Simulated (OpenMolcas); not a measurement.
# Pt⁶⁺ among point charges: CASSCF and CASPT2 levels and susceptibility, part 2 of 2

Aim: the splitting of the states of Pt⁶⁺ in the field of 6 point charges, its lowest levels with spin-orbit coupling and its magnetic susceptibility.

OpenMolcas 26.06; ANO-RCC-VTZP, DKH2, active space 4 electrons in 5 orbitals (5d), orbitals: per spin and parity. Surroundings: 6 point charges of -1 e arranged as a trigonal antiprism (D3d), 1.93 Å from the ion, with a polar angle of 59.7° against the regular 54.74°. The steps go on from the part before.

### 7 CASPT2: IPEA 0.25, imaginary shift 0.1 (closed shells correlated: 5s 5p)

File a.inp:

```
>>> COPY JOB001 $Project.JobIph
&CASPT2
Multistate=5 1 2 3 4 5
NoMult
Frozen=14 16
IPEA=0.25
Imaginary=0.1
MaxIter=60
WThr=0.0 0.3 0.05
PrWF=0.5
NoMix
>>> COPY JOB002 $Project.JobIph
&CASPT2
Multistate=45 1 2 3 4 5 6 7 8 9 10 11 12 13 14 15 16 17 18 19 20 21 22
23 24 25 26 27 28 29 30 31 32 33 34 35 36 37 38 39 40 41 42 43 44 45
NoMult
Frozen=14 16
IPEA=0.25
Imaginary=0.1
MaxIter=60
WThr=0.0 0.3 0.05
PrWF=0.5
NoMix
>>> COPY JOB003 $Project.JobIph
&CASPT2
Multistate=50 1 2 3 4 5 6 7 8 9 10 11 12 13 14 15 16 17 18 19 20 21 22
23 24 25 26 27 28 29 30 31 32 33 34 35 36 37 38 39 40 41 42 43 44 45 46
47 48 49 50
NoMult
Frozen=14 16
IPEA=0.25
Imaginary=0.1
MaxIter=60
WThr=0.0 0.3 0.05
PrWF=0.5
NoMix
```

The program printed:

```text
Orbital specifications:
      -----------------------

      Symmetry species                           1   2
                                                ag  au
      Frozen orbitals                           14  16
      Inactive orbitals                          1   3
      Active orbitals                            5   0
      Secondary orbitals                        22  23
      Deleted orbitals                           0   0
      Number of basis functions                 42  42
Type of calculation                        SS-CASPT2
      Fock operator                              state-specific
      IPEA shift                                 0.25
      Real shift                                 0.00
      Imaginary shift                            0.10
      The input orbitals will be transformed to quasi-canonical
Reference energy:      -18397.3994780255
      E2 (Non-variational):      -0.2621878025
      Shift correction:          -0.0000593139
      E2 (Variational):          -0.2622471164
      Total energy:          -18397.6617251419
      Residual norm:              0.0000008868
      Reference weight:           0.96420
      Contributions to the CASPT2 correlation energy
      Active & Virtual Only:         -0.0324351987
      One Inactive Excited:          -0.1343165693
      Two Inactive Excited:          -0.0954360345
Reference energy:      -18397.3994780242
      E2 (Non-variational):      -0.2621724474
      Shift correction:          -0.0000592939
      E2 (Variational):          -0.2622317413
      Total energy:          -18397.6617097655
      Residual norm:              0.0000009234
      Reference weight:           0.96420
      Contributions to the CASPT2 correlation energy
      Active & Virtual Only:         -0.0324120935
      One Inactive Excited:          -0.1343233560
      Two Inactive Excited:          -0.0954369979
::    CASPT2 Root  1     Total energy: -18397.66172514
::    CASPT2 Root  2     Total energy: -18397.66170977
::    CASPT2 Root  3     Total energy: -18397.64342011
::    CASPT2 Root  4     Total energy: -18397.64336911
::    CASPT2 Root  5     Total energy: -18397.63506968
Orbital specifications:
      -----------------------

      Symmetry species                           1   2
                                                ag  au
      Frozen orbitals                           14  16
      Inactive orbitals                          1   3
      Active orbitals                            5   0
      Secondary orbitals                        22  23
      Deleted orbitals                           0   0
      Number of basis functions                 42  42
Type of calculation                        SS-CASPT2
      Fock operator                              state-specific
      IPEA shift                                 0.25
      Real shift                                 0.00
      Imaginary shift                            0.10
      The input orbitals will be transformed to quasi-canonical
Reference energy:      -18397.3121679976
      E2 (Non-variational):      -0.2684201538
      Shift correction:          -0.0000645116
      E2 (Variational):          -0.2684846654
      Total energy:          -18397.5806526630
      Residual norm:              0.0000004060
      Reference weight:           0.96290
      Contributions to the CASPT2 correlation energy
      Active & Virtual Only:         -0.0377834061
      One Inactive Excited:          -0.1364042601
      Two Inactive Excited:          -0.0942324875
Reference energy:      -18397.3096957149
      E2 (Non-variational):      -0.2684118430
      Shift correction:          -0.0000647056
      E2 (Variational):          -0.2684765486
      Total energy:          -18397.5781722635
      Residual norm:              0.0000003802
      Reference weight:           0.96287
      Contributions to the CASPT2 correlation energy
      Active & Virtual Only:         -0.0377127240
      One Inactive Excited:          -0.1364732545
      Two Inactive Excited:          -0.0942258645
::    CASPT2 Root  1     Total energy: -18397.58065266
::    CASPT2 Root  2     Total energy: -18397.57817226
::    CASPT2 Root  3     Total energy: -18397.57822461
::    CASPT2 Root  4     Total energy: -18397.57145737
::    CASPT2 Root  5     Total energy: -18397.57124536
::    CASPT2 Root  6     Total energy: -18397.56884613
::    CASPT2 Root  7     Total energy: -18397.56866824
::    CASPT2 Root  8     Total energy: -18397.56859559
::    CASPT2 Root  9     Total energy: -18397.56479319
::    CASPT2 Root 10     Total energy: -18397.56478104
::    CASPT2 Root 11     Total energy: -18397.56629563
::    CASPT2 Root 12     Total energy: -18397.56127443
::    CASPT2 Root 13     Total energy: -18397.55653166
::    CASPT2 Root 14     Total energy: -18397.55558511
::    CASPT2 Root 15     Total energy: -18397.55303221
::    CASPT2 Root 16     Total energy: -18397.55288268
::    CASPT2 Root 17     Total energy: -18397.55335070
::    CASPT2 Root 18     Total energy: -18397.55325753
::    CASPT2 Root 19     Total energy: -18397.54887805
::    CASPT2 Root 20     Total energy: -18397.54661793
::    CASPT2 Root 21     Total energy: -18397.54664673
::    CASPT2 Root 22     Total energy: -18397.54511419
::    CASPT2 Root 23     Total energy: -18397.54232272
::    CASPT2 Root 24     Total energy: -18397.54240254
::    CASPT2 Root 25     Total energy: -18397.53613084
::    CASPT2 Root 26     Total energy: -18397.53612749
::    CASPT2 Root 27     Total energy: -18397.53584426
::    CASPT2 Root 28     Total energy: -18397.53337132
::    CASPT2 Root 29     Total energy: -18397.53262192
::    CASPT2 Root 30     Total energy: -18397.53257938
Orbital specifications:
      -----------------------

      Symmetry species                           1   2
                                                ag  au
      Frozen orbitals                           14  16
      Inactive orbitals                          1   3
      Active orbitals                            5   0
      Secondary orbitals                        22  23
      Deleted orbitals                           0   0
      Number of basis functions                 42  42
Type of calculation                        SS-CASPT2
      Fock operator                              state-specific
      IPEA shift                                 0.25
      Real shift                                 0.00
      Imaginary shift                            0.10
      The input orbitals will be transformed to quasi-canonical
Reference energy:      -18397.2631595200
      E2 (Non-variational):      -0.2714721829
      Shift correction:          -0.0000641299
      E2 (Variational):          -0.2715363128
      Total energy:          -18397.5346958327
      Residual norm:              0.0000002483
      Reference weight:           0.96241
      Contributions to the CASPT2 correlation energy
      Active & Virtual Only:         -0.0382899664
      One Inactive Excited:          -0.1409199750
      Two Inactive Excited:          -0.0922622415
Reference energy:      -18397.2627971512
      E2 (Non-variational):      -0.2724306590
      Shift correction:          -0.0000652449
      E2 (Variational):          -0.2724959039
      Total energy:          -18397.5352930551
      Residual norm:              0.0000002679
      Reference weight:           0.96212
      Contributions to the CASPT2 correlation energy
      Active & Virtual Only:         -0.0386121295
      One Inactive Excited:          -0.1414785882
      Two Inactive Excited:          -0.0923399413
::    CASPT2 Root  1     Total energy: -18397.53469583
::    CASPT2 Root  2     Total energy: -18397.53529306
::    CASPT2 Root  3     Total energy: -18397.53521456
::    CASPT2 Root  4     Total energy: -18397.53487288
::    CASPT2 Root  5     Total energy: -18397.53493912
::    CASPT2 Root  6     Total energy: -18397.52822635
::    CASPT2 Root  7     Total energy: -18397.52722153
::    CASPT2 Root  8     Total energy: -18397.52612542
::    CASPT2 Root  9     Total energy: -18397.52603397
::    CASPT2 Root 10     Total energy: -18397.52433732
::    CASPT2 Root 11     Total energy: -18397.52086166
::    CASPT2 Root 12     Total energy: -18397.52108652
::    CASPT2 Root 13     Total energy: -18397.51860090
::    CASPT2 Root 14     Total energy: -18397.51290685
::    CASPT2 Root 15     Total energy: -18397.51283492
::    CASPT2 Root 16     Total energy: -18397.50710399
::    CASPT2 Root 17     Total energy: -18397.50893240
::    CASPT2 Root 18     Total energy: -18397.50859798
::    CASPT2 Root 19     Total energy: -18397.50069776
::    CASPT2 Root 20     Total energy: -18397.49720269
::    CASPT2 Root 21     Total energy: -18397.49735112
::    CASPT2 Root 22     Total energy: -18397.49385285
::    CASPT2 Root 23     Total energy: -18397.50026146
::    CASPT2 Root 24     Total energy: -18397.49998210
::    CASPT2 Root 25     Total energy: -18397.48578231
::    CASPT2 Root 26     Total energy: -18397.48396159
::    CASPT2 Root 27     Total energy: -18397.48415074
::    CASPT2 Root 28     Total energy: -18397.47777785
::    CASPT2 Root 29     Total energy: -18397.47552602
::    CASPT2 Root 30     Total energy: -18397.47038658
```

Time for this run: 18 s (1 thread of Arm Neoverse V1, shared host).

SS-CASPT2: lowest energy less the reference's lowest, -0.2622 hartree; reference weights 0.953 to 0.964.

States without spin-orbit coupling:

| state | degeneracy | E (cm-1) | free-ion L (%) |
| --- | --- | --- | --- |
| 5E | 2 | 0 | D (100) |
| 5E | 2 | 4021 | D (100) |
| 5A1 | 1 | 5849 | D (100) |
| 3A2 | 1 | 17792 | H (69) |
| 3E | 2 | 18330 | H (72) |
| 3E | 2 | 19833 | H (94) |
| 3A1 | 1 | 20383 | H (64) |
| 3E | 2 | 20430 | H (51) |
| 3A2 | 1 | 20943 | P (54) |
| 3E | 2 | 21274 | H (68) |
| 3A2 | 1 | 22045 | H (50) |
| 3A2 | 1 | 23086 | F (67) |
| 3A1 | 1 | 23293 | G (63) |
| 3E | 2 | 23794 | F (52) |
| 3E | 2 | 23870 | H (53) |
| 3A1 | 1 | 24765 | G (34) |
| 3E | 2 | 25258 | G (73) |
| 3A2 | 1 | 25591 | G (54) |
| 3E | 2 | 26195 | G (58) |
| 3E | 2 | 27563 | F (31) |
| 3A1 | 1 | 27626 | G (81) |
| 1E | 2 | 27756 | I (79) |
| 1E | 2 | 27832 | I (72) |
| 1A1 | 1 | 27878 | I (78) |

With spin-orbit coupling:

| E (cm-1) | Degeneracy | Label | 2S+1 | g |
| --- | --- | --- | --- | --- |
| 0 | 1 | A1 | 5 |  |
| 6640 | 1 | A2 | 5 |  |
| 7990 | 2 | E | 5 | 0.00 0.00 2.29 |
| 12720 | 2 | E | 5 | 0.00 0.00 0.30 |
| 13260 | 1 | A1 | 5 |  |
| 13810 | 2 | E | 5 | 0.00 0.00 0.38 |
| 16060 | 1 | A2 | 5 |  |
| 17530 | 1 | A1 | 5 |  |
| 17710 | 2 | E | 5 | 0.00 0.00 2.60 |
| 18310 | 2 | E | 5 | 0.00 0.00 4.57 |
| 18740 | 1 | A2 | 5 |  |
| 19400 | 2 | E | 5 | 0.00 0.00 8.55 |
| 19930 | 1 | A1 | 5 |  |
| 20080 | 1 | A2 | 5 |  |
| 20640 | 1 | A1 | 5 |  |
| 20660 | 2 | E | 5 | 0.00 0.00 1.62 |
| 21020 | 2 | E | 5 | 0.00 0.00 4.53 |
| 26170 | 1 | A1 | 3 |  |
| 28490 | 2 | E | 3 | 0.00 0.00 3.17 |
| 28590 | 2 | E | 3 | 0.00 0.00 1.96 |
| 28810 | 1 | A1 | 3 |  |
| 29340 | 1 | A2 | 3 |  |
| 29470 | 2 | E | 3 | 0.00 0.00 4.75 |
| 30940 | 1 | A1 | 3 |  |

Powder χT (cm³ K/mol): 0.00 at 2 K, 0.00 at 5 K, 0.00 at 10 K, 0.00 at 20 K, 0.01 at 50 K, 0.01 at 100 K, 0.02 at 150 K, 0.02 at 200 K, 0.03 at 250 K, 0.03 at 300 K.

### 8 The methods side by side

A. CASSCF
B. SS-CASPT2, IPEA 0.25, imaginary shift 0.1 (closed shells correlated: 5s 5p)

| method | ground state | first state of that spin (cm-1) | first gap with spin-orbit (cm-1) | χT at 300 K |
| --- | --- | --- | --- | --- |
| A | 5E | 5E 4029 | 5996.7 | 0.04 |
| B | 5E | 5E 4021 | 6638.8 | 0.03 |

### 9 Results

This closing draws on all 2 parts.

```
                                            quantity                                                                        value
                                              method  SS-CASPT2, IPEA 0.25, imaginary shift 0.1 (closed shells correlated: 5s 5p)
                              spin-free ground state                                               5E, 2-fold in its orbital part
first state of the same spin within the active space                                                              5E at 4020 cm⁻¹
                                        lowest level                                                                    1-fold A1
                                          next level                                                                  6638.8 cm⁻¹
                                         χT at 300 K                                                               0.03 cm³ K/mol
                           effective moment at 300 K                                                                      0.51 μB
```

Cost by method:

| method | time of its own steps | time with the reference |
| --- | --- | --- |
| A. CASSCF | 30 s | 30 s |
| B. SS-CASPT2, IPEA 0.25, imaginary shift 0.1, +5s 5p | 18 s | 48 s |

Times are of one thread on a shared host.

In words: The spin-free ground state (5E) comes to 100 % from free-ion D terms and keeps the highest spin of the shell. χT at 300 K is 0.03, against 3.01 cm³ K/mol for the spin alone, so spin-orbit coupling lowers it. An active space of the d shell alone favours high spin; real ions in strong fields can be low spin. CASPT2 does not keep the components of a term degenerate, and the means are used. The field of point charges can differ much from that of real complexes. With metal d orbitals alone active, the gaps between spin states are rough; where two lie within a few thousand cm-1, their order is open. This is an electrostatic model: the charges have no orbitals.
